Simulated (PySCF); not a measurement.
# C₃H₂F₆: NMR shifts and electronic excitations in gas and solvents, part 1 of 2

Aim: compute the NMR shifts and electronic excitations of C₃H₂F₆ (`FCC(F)(F)C(F)(F)F`), and see what a dielectric continuum does where one was used.

Computed with PySCF 2.14.0, with density-fitted response routines of our own, on a single molecule, in the gas phase or a continuum. Atoms are numbered from 0 throughout.

**Experimental background.**

From Wikipedia, Fluorine-19 nuclear magnetic resonance spectroscopy: ¹⁹F shift of F0 against CFCl3 (phase not stated) -243 ppm.

The runs below are set against these values where they give the same quantity.

## 1. The molecule as given

11 atoms, charge 0, multiplicity 1; geometry from: GFN2-xTB. The atoms were then displaced at random by about 0.01 Å, so the start is not that level's minimum.

Bonds of the start (Å): F0–C1 1.33, C1–C2 1.54, C2–F3 1.35, C2–F4 1.35, C2–C5 1.54, C5–F6 1.32, C5–F7 1.34, C5–F8 1.34, C1–H9 1.08, C1–H10 1.10.

## 2. Optimising the geometry at PBE0-D3(BJ)/def2-SVP

The job: settings as JSON, then the geometry in Å.

```
{"job": {"xc": "PBE0", "basis": "def2-SVP", "d3": "d3bj", "grid": 1, "shake": 0.01, "kind": "geom"}, "charge": 0, "multiplicity": 1}
F      1.265570     1.412220    -0.490980
C      1.283510     0.084330    -0.355730
C      0.063130    -0.408160     0.445400
F      0.040830    -1.750020     0.334720
F      0.223390    -0.153710     1.759590
C     -1.273380     0.201250    -0.027200
F     -1.391290     1.461130     0.345840
F     -1.336340     0.149320    -1.361940
F     -2.300190    -0.479810     0.487770
H      1.262200    -0.366000    -1.341080
H      2.200690    -0.176390     0.187940
```

Run with:

```bash
OMP_NUM_THREADS=1 python probes_run.py task.json out
```

This one command runs all jobs of the session in turn.

Standard output:

```text
step   0  E = -713.34186253  max force = 0.025697
step   1  E = -713.34295968  max force = 0.011477
step   2  E = -713.34456777  max force = 0.005949
step   3  E = -713.34478024  max force = 0.001787
step   4  E = -713.34485628  max force = 0.000906
step   5  E = -713.34495865  max force = 0.002585
step   6  E = -713.34502592  max force = 0.003260
step   7  E = -713.34504881  max force = 0.001775
step   8  E = -713.34505623  max force = 0.000233
optimisation converged
```

Wall time 71 s (1 thread of Intel Xeon Platinum 8488C, shared host); peak memory 0.54 GiB.

Along the way:

| step | energy from step 0 (eV) | largest force component (eV/Å) |
| --- | --- | --- |
| 0 | 0.0000 | 1.3214 |
| 1 | -0.0299 | 0.5902 |
| 2 | -0.0736 | 0.3059 |
| 3 | -0.0794 | 0.0919 |
| 4 | -0.0815 | 0.0466 |
| 5 | -0.0842 | 0.1329 |
| 6 | -0.0861 | 0.1676 |
| 7 | -0.0867 | 0.0913 |
| 8 | -0.0869 | 0.0120 |

Close pairs (by a distance rule), those that changed most:

| bond | before (Å) | after (Å) | change (Å) |
| --- | --- | --- | --- |
| C1–C2 | 1.541 | 1.515 | -0.025 |
| F0–C1 | 1.335 | 1.358 | +0.023 |
| C1–H9 | 1.084 | 1.101 | +0.017 |
| C5–F8 | 1.335 | 1.324 | -0.011 |
| C5–F7 | 1.337 | 1.332 | -0.005 |
| C2–F4 | 1.348 | 1.343 | -0.005 |
| C1–H10 | 1.098 | 1.102 | +0.005 |
| C5–F6 | 1.319 | 1.323 | +0.003 |

The next job starts from the end point, and lists it.

```csv
at the end point,value
point group (found at 0.08 Å tolerance),C1
"rotational constants (GHz, main isotopes)","2.065, 1.559, 1.315"
dipole moment (D),1.88
```

## 3. Nuclear shieldings: PBE0/pcSseg-1 in acetonitrile

The job: settings as JSON, then the geometry in Å.

```
{"job": {"kind": "nmr", "xc": "PBE0", "basis": "pcSseg-1", "solvent": "acetonitrile", "pop": true}, "charge": 0, "multiplicity": 1}
F      0.768174     1.693283    -0.782071
C      0.935314     0.349465    -0.883836
C      0.346422    -0.350658     0.324237
F      0.496423    -1.676154     0.136801
F      1.004596    -0.000333     1.441536
C     -1.151812    -0.080778     0.564967
F     -1.348454     1.165021     0.962995
F     -1.827545    -0.282227    -0.565104
F     -1.620133    -0.906386     1.488493
H      0.440811    -0.028649    -1.792071
H      2.008084     0.097155    -0.913859
```

Method: GIAO PBE0/pcSseg-1 NMR shielding, non-relativistic, IEF-PCM acetonitrile.

Standard output:

```text
coarse grid: 11016 points
cycle   1  E = -713.5285548211  dE =  1.555e+00  |g| = 1.148e+00  |ddm| = 2.841e+00
cycle   2  E = -713.2639956161  dE =  2.646e-01  |g| = 1.782e+00  |ddm| = 1.409e+00
cycle   3  E = -713.7414287641  dE = -4.774e-01  |g| = 5.252e-02  |ddm| = 8.796e-01
cycle   4  E = -713.7417218674  dE = -2.931e-04  |g| = 3.194e-02  |ddm| = 4.495e-02
cycle   5  E = -713.7418677391  dE = -1.459e-04  |g| = 9.287e-03  |ddm| = 2.153e-02
cycle   6  E = -713.7418791998  dE = -1.146e-05  |g| = 1.845e-03  |ddm| = 5.168e-03
cycle   7  E = -713.7418797025  dE = -5.028e-07  |g| = 3.276e-04  |ddm| = 1.328e-03
final grid: 113992 points
cycle   8  E = -713.8336858497  dE = -5.971e-05  |g| = 7.523e-03  |ddm| = 2.223e-02
cycle   9  E = -713.8336772126  dE =  8.637e-06  |g| = 1.089e-02  |ddm| = 9.841e-03
cycle  10  E = -713.8336961459  dE = -1.893e-05  |g| = 6.026e-04  |ddm| = 5.294e-03
cycle  11  E = -713.8336962099  dE = -6.407e-08  |g| = 2.252e-04  |ddm| = 5.675e-04
cycle  12  E = -713.8336962187  dE = -8.764e-09  |g| = 4.353e-05  |ddm| = 1.500e-04
cycle  13  E = -713.8336962190  dE = -2.665e-10  |g| = 1.628e-05  |ddm| = 3.173e-05
converged SCF energy = -713.8336962190

GIAO shielding tensors (ppm)
atom      isotropic    diamagn.    paramagn.     s11        s22        s33       span
  0 F      446.100     471.928     -25.828    413.465    438.639    486.196     72.731
  1 C      103.116     243.134    -140.018     78.064     80.583    150.701     72.637
  2 C       68.940     243.130    -174.189     54.078     74.023     78.721     24.643
  3 F      324.394     472.431    -148.037    237.039    348.072    388.069    151.030
  4 F      322.814     472.994    -150.180    238.449    356.809    373.184    134.735
  5 C       59.955     242.532    -182.577     50.522     62.195     67.148     16.626
  6 F      271.187     472.260    -201.073    198.915    275.947    338.697    139.783
  7 F      272.284     473.228    -200.944    195.629    272.322    348.902    153.273
  8 F      279.683     470.259    -190.576    204.355    281.127    353.567    149.212
  9 H       26.238      27.536      -1.298     23.493     26.276     28.947      5.454
 10 H       26.219      26.347      -0.128     22.388     26.367     29.902      7.514
```

Wall time 19 s (1 thread of Intel Xeon Platinum 8488C, shared host); peak memory 0.82 GiB.

The references, computed at this level on geometries of the same kind, shield at (ppm): ¹H TMS 31.24, ¹³C TMS 185.5, ¹⁹F CFCl3 180.5. Their shielding less the atom's gives the shift. The references are single molecules in the same continuum, so shifts against H2O, NH3, PH3, H3PO4 or CFCl3 are not on the usual liquid scales and can be off by tens of ppm. Atoms listed in one row are averaged.

| atoms | environment | σ (ppm) | δ (ppm) | measured |
| --- | --- | --- | --- | --- |
| C5 | CF3 carbon | 60.0 | 125.5 | – |
| C2 | fully substituted sp3 carbon bonded to 2 F | 68.9 | 116.5 | – |
| C1 | sp3 CH2 bonded to F | 103.1 | 82.4 | – |
| H9, H10 | hydrogen on an sp3 CH2 bonded to F | 26.23 | 5.01 | – |
| F6, F7, F8 | fluorine of a CF3 group | 274.4 | -93.9 | – |
| F3, F4 | fluorine of a CF2 group | 323.6 | -143.1 | – |
| F0 | fluorine on an sp3 carbon | 446.1 | -265.6 | -243.0 |

Measured data from: Wikipedia, Fluorine-19 nuclear magnetic resonance spectroscopy, against CFCl3.

Charges from the same density, by scheme (e):

```csv
atoms,Mulliken,IAO,Hirshfeld,ESP fit
F0,-0.33,-0.31,-0.12,-0.21
C1,0.18,0.01,0.01,-0.04
C2,0.34,0.52,0.15,0.27
"F3, F4",-0.28,-0.28,-0.09,-0.17
C5,0.81,0.79,0.24,0.50
"F6, F7, F8",-0.25,-0.27,-0.08,-0.16
```

Mayer bond orders: F0–C1 0.91, C1–C2 0.98, C2–F3 0.95, C2–F4 0.96, C2–C5 0.90, C5–F6 1.03, C5–F7 1.01, C5–F8 1.02.

## 4. Nuclear shieldings: PBE0/pcSseg-1 in chloroform

Settings changed since step 3:

```diff
@@ -1,2 +1,2 @@
-{"job": {"kind": "nmr", "xc": "PBE0", "basis": "pcSseg-1", "solvent": "acetonitrile", "pop": true}, "charge": 0, "multiplicity": 1}
+{"job": {"kind": "nmr", "xc": "PBE0", "basis": "pcSseg-1", "solvent": "chloroform", "pop": false}, "charge": 0, "multiplicity": 1}
 F      0.768174     1.693283    -0.782071
```

With the program's defaults for keys left out, this is: GIAO PBE0/pcSseg-1 NMR shielding, non-relativistic, IEF-PCM chloroform.

Standard output:

```text
coarse grid: 11016 points
cycle   1  E = -713.5256433479  dE =  1.558e+00  |g| = 1.152e+00  |ddm| = 2.841e+00
cycle   2  E = -713.2545230682  dE =  2.711e-01  |g| = 1.797e+00  |ddm| = 1.427e+00
cycle   3  E = -713.7398671759  dE = -4.853e-01  |g| = 5.289e-02  |ddm| = 8.940e-01
cycle   4  E = -713.7401624096  dE = -2.952e-04  |g| = 3.266e-02  |ddm| = 4.632e-02
cycle   5  E = -713.7403171969  dE = -1.548e-04  |g| = 9.533e-03  |ddm| = 2.207e-02
cycle   6  E = -713.7403293006  dE = -1.210e-05  |g| = 1.898e-03  |ddm| = 5.274e-03
cycle   7  E = -713.7403298283  dE = -5.277e-07  |g| = 3.619e-04  |ddm| = 1.385e-03
final grid: 113992 points
cycle   8  E = -713.8321395484  dE = -5.967e-05  |g| = 7.547e-03  |ddm| = 2.224e-02
cycle   9  E = -713.8321306727  dE =  8.876e-06  |g| = 1.097e-02  |ddm| = 9.922e-03
cycle  10  E = -713.8321499078  dE = -1.924e-05  |g| = 6.051e-04  |ddm| = 5.360e-03
cycle  11  E = -713.8321499723  dE = -6.447e-08  |g| = 2.286e-04  |ddm| = 5.763e-04
cycle  12  E = -713.8321499813  dE = -8.998e-09  |g| = 4.435e-05  |ddm| = 1.533e-04
cycle  13  E = -713.8321499816  dE = -2.719e-10  |g| = 1.692e-05  |ddm| = 3.255e-05
converged SCF energy = -713.8321499816

GIAO shielding tensors (ppm)
atom      isotropic    diamagn.    paramagn.     s11        s22        s33       span
  0 F      444.209     471.706     -27.496    412.201    436.878    483.549     71.349
  1 C      103.260     243.074    -139.813     78.099     81.084    150.598     72.498
  2 C       69.136     243.103    -173.967     54.178     74.230     79.000     24.822
  3 F      324.254     472.405    -148.151    237.090    348.132    387.540    150.450
  4 F      321.855     472.858    -151.003    237.250    355.980    372.335    135.085
  5 C       59.997     242.468    -182.471     50.383     62.302     67.304     16.921
  6 F      270.306     472.161    -201.855    198.046    274.859    338.014    139.968
  7 F      272.632     473.233    -200.601    196.123    272.672    349.100    152.978
  8 F      279.060     470.181    -191.121    203.877    280.176    353.128    149.250
  9 H       26.345      27.665      -1.319     23.618     26.390     29.028      5.409
 10 H       26.333      26.479      -0.145     22.514     26.496     29.990      7.476
```

Wall time 18 s (1 thread of Intel Xeon Platinum 8488C, shared host); peak memory 0.82 GiB.

This run: δ C5 125.2, C2 116.0, C1 81.9, F6 -94.4, H9 4.91 ppm (means over like atoms).

## 5. Shielding tensors: WP04/pcSseg-1 in chloroform

Settings changed since step 4:

```diff
@@ -1,2 +1,2 @@
-{"job": {"kind": "nmr", "xc": "PBE0", "basis": "pcSseg-1", "solvent": "chloroform", "pop": false}, "charge": 0, "multiplicity": 1}
+{"job": {"kind": "nmr", "xc": "WP04", "basis": "pcSseg-1", "solvent": "chloroform", "pop": false}, "charge": 0, "multiplicity": 1}
 F      0.768174     1.693283    -0.782071
```

With the program's defaults for keys left out, this is: GIAO WP04/pcSseg-1 NMR shielding, non-relativistic, IEF-PCM chloroform.

Standard output:

```text
coarse grid: 11016 points
cycle   1  E = -726.6996124154  dE =  1.572e+00  |g| = 1.747e+00  |ddm| = 2.893e+00
cycle   2  E = -725.7805905407  dE =  9.190e-01  |g| = 3.048e+00  |ddm| = 2.199e+00
cycle   3  E = -727.1235595875  dE = -1.343e+00  |g| = 1.517e-01  |ddm| = 1.538e+00
cycle   4  E = -727.1274508194  dE = -3.891e-03  |g| = 7.269e-02  |ddm| = 1.525e-01
cycle   5  E = -727.1283611282  dE = -9.103e-04  |g| = 2.445e-02  |ddm| = 5.029e-02
cycle   6  E = -727.1284481946  dE = -8.707e-05  |g| = 4.425e-03  |ddm| = 1.379e-02
cycle   7  E = -727.1284508807  dE = -2.686e-06  |g| = 9.909e-04  |ddm| = 2.638e-03
final grid: 113992 points
cycle   8  E = -727.2513273827  dE = -7.831e-05  |g| = 1.048e-02  |ddm| = 2.803e-02
cycle   9  E = -727.2513021464  dE =  2.524e-05  |g| = 1.677e-02  |ddm| = 1.307e-02
cycle  10  E = -727.2513449689  dE = -4.282e-05  |g| = 9.176e-04  |ddm| = 7.820e-03
cycle  11  E = -727.2513451200  dE = -1.510e-07  |g| = 2.532e-04  |ddm| = 7.914e-04
cycle  12  E = -727.2513451310  dE = -1.102e-08  |g| = 6.467e-05  |ddm| = 1.657e-04
cycle  13  E = -727.2513451315  dE = -5.248e-10  |g| = 2.655e-05  |ddm| = 4.283e-05
converged SCF energy = -727.2513451315

GIAO shielding tensors (ppm)
atom      isotropic    diamagn.    paramagn.     s11        s22        s33       span
  0 F      427.950     475.055     -47.105    408.284    418.149    457.417     49.133
  1 C       89.651     244.204    -154.554     65.044     67.126    136.782     71.738
  2 C       52.632     244.874    -192.242     37.089     57.996     62.810     25.720
  3 F      316.203     475.502    -159.299    225.077    349.205    374.326    149.249
  4 F      313.748     475.854    -162.107    224.128    353.918    363.197    139.068
  5 C       43.897     243.896    -199.999     34.075     46.302     51.313     17.238
  6 F      265.462     474.900    -209.438    188.426    262.852    345.108    156.681
  7 F      267.713     476.037    -208.325    186.526    260.681    355.930    169.404
  8 F      272.585     472.754    -200.169    192.907    266.766    358.081    165.174
  9 H       26.647      28.190      -1.544     24.000     26.752     29.187      5.187
 10 H       26.618      26.561       0.057     22.998     26.802     30.053      7.055
```

Run time: 21 s. Hardware: 1 thread of Intel Xeon Platinum 8488C, shared host; peak memory 0.82 GiB.

This run: δ C5 129.2, C2 120.5, C1 83.5, F6 -88.6, H9 4.92 ppm (means over like atoms).

## 6. Shielding tensors: wB97X-D/pcSseg-1 in chloroform

Settings changed since step 5:

```diff
@@ -1,2 +1,2 @@
-{"job": {"kind": "nmr", "xc": "WP04", "basis": "pcSseg-1", "solvent": "chloroform", "pop": false}, "charge": 0, "multiplicity": 1}
+{"job": {"kind": "nmr", "xc": "wB97X-D", "basis": "pcSseg-1", "solvent": "chloroform", "pop": false}, "charge": 0, "multiplicity": 1}
 F      0.768174     1.693283    -0.782071
```

Method: GIAO wB97X-D/pcSseg-1 NMR shielding, non-relativistic, IEF-PCM chloroform.

Standard output:

```text
coarse grid: 11016 points
cycle   1  E = -713.9416523501  dE =  1.709e+00  |g| = 1.294e+00  |ddm| = 2.796e+00
cycle   2  E = -713.8593368740  dE =  8.232e-02  |g| = 1.594e+00  |ddm| = 1.346e+00
cycle   3  E = -714.2286031200  dE = -3.693e-01  |g| = 6.438e-02  |ddm| = 7.117e-01
cycle   4  E = -714.2292487085  dE = -6.456e-04  |g| = 2.518e-02  |ddm| = 4.852e-02
cycle   5  E = -714.2293495823  dE = -1.009e-04  |g| = 8.761e-03  |ddm| = 2.091e-02
cycle   6  E = -714.2293607261  dE = -1.114e-05  |g| = 2.209e-03  |ddm| = 5.506e-03
cycle   7  E = -714.2293616768  dE = -9.507e-07  |g| = 3.962e-04  |ddm| = 2.075e-03
final grid: 113992 points
cycle   8  E = -714.3213171420  dE = -1.897e-04  |g| = 1.114e-02  |ddm| = 4.133e-02
cycle   9  E = -714.3213173350  dE = -1.930e-07  |g| = 1.143e-02  |ddm| = 1.076e-02
cycle  10  E = -714.3213335346  dE = -1.620e-05  |g| = 8.766e-04  |ddm| = 4.881e-03
cycle  11  E = -714.3213336787  dE = -1.441e-07  |g| = 3.108e-04  |ddm| = 7.964e-04
cycle  12  E = -714.3213336967  dE = -1.800e-08  |g| = 4.604e-05  |ddm| = 3.002e-04
cycle  13  E = -714.3213336971  dE = -3.688e-10  |g| = 2.414e-05  |ddm| = 5.247e-05
converged SCF energy = -714.3213336971

GIAO shielding tensors (ppm)
atom      isotropic    diamagn.    paramagn.     s11        s22        s33       span
  0 F      445.908     472.084     -26.176    413.993    438.179    485.554     71.561
  1 C      103.046     243.103    -140.057     78.174     80.887    150.078     71.903
  2 C       68.907     243.370    -174.463     54.480     73.841     78.400     23.920
  3 F      326.814     472.860    -146.046    239.423    351.256    389.764    150.341
  4 F      324.423     473.289    -148.866    239.471    359.481    374.317    134.846
  5 C       60.186     242.824    -182.638     50.922     62.369     67.266     16.344
  6 F      273.098     472.519    -199.420    199.863    278.023    341.409    141.546
  7 F      275.252     473.613    -198.362    197.840    275.871    352.044    154.204
  8 F      281.726     470.554    -188.828    205.504    283.109    356.566    151.062
  9 H       26.462      27.837      -1.374     23.733     26.496     29.158      5.424
 10 H       26.425      26.576      -0.151     22.609     26.575     30.091      7.483
```

Wall time 26 s (1 thread of Intel Xeon Platinum 8488C, shared host); peak memory 0.84 GiB.

This run: δ C5 125.1, C2 116.4, C1 82.2, F6 -87.2, H9 4.92 ppm (means over like atoms).

(Continued in part 2 of 2.)
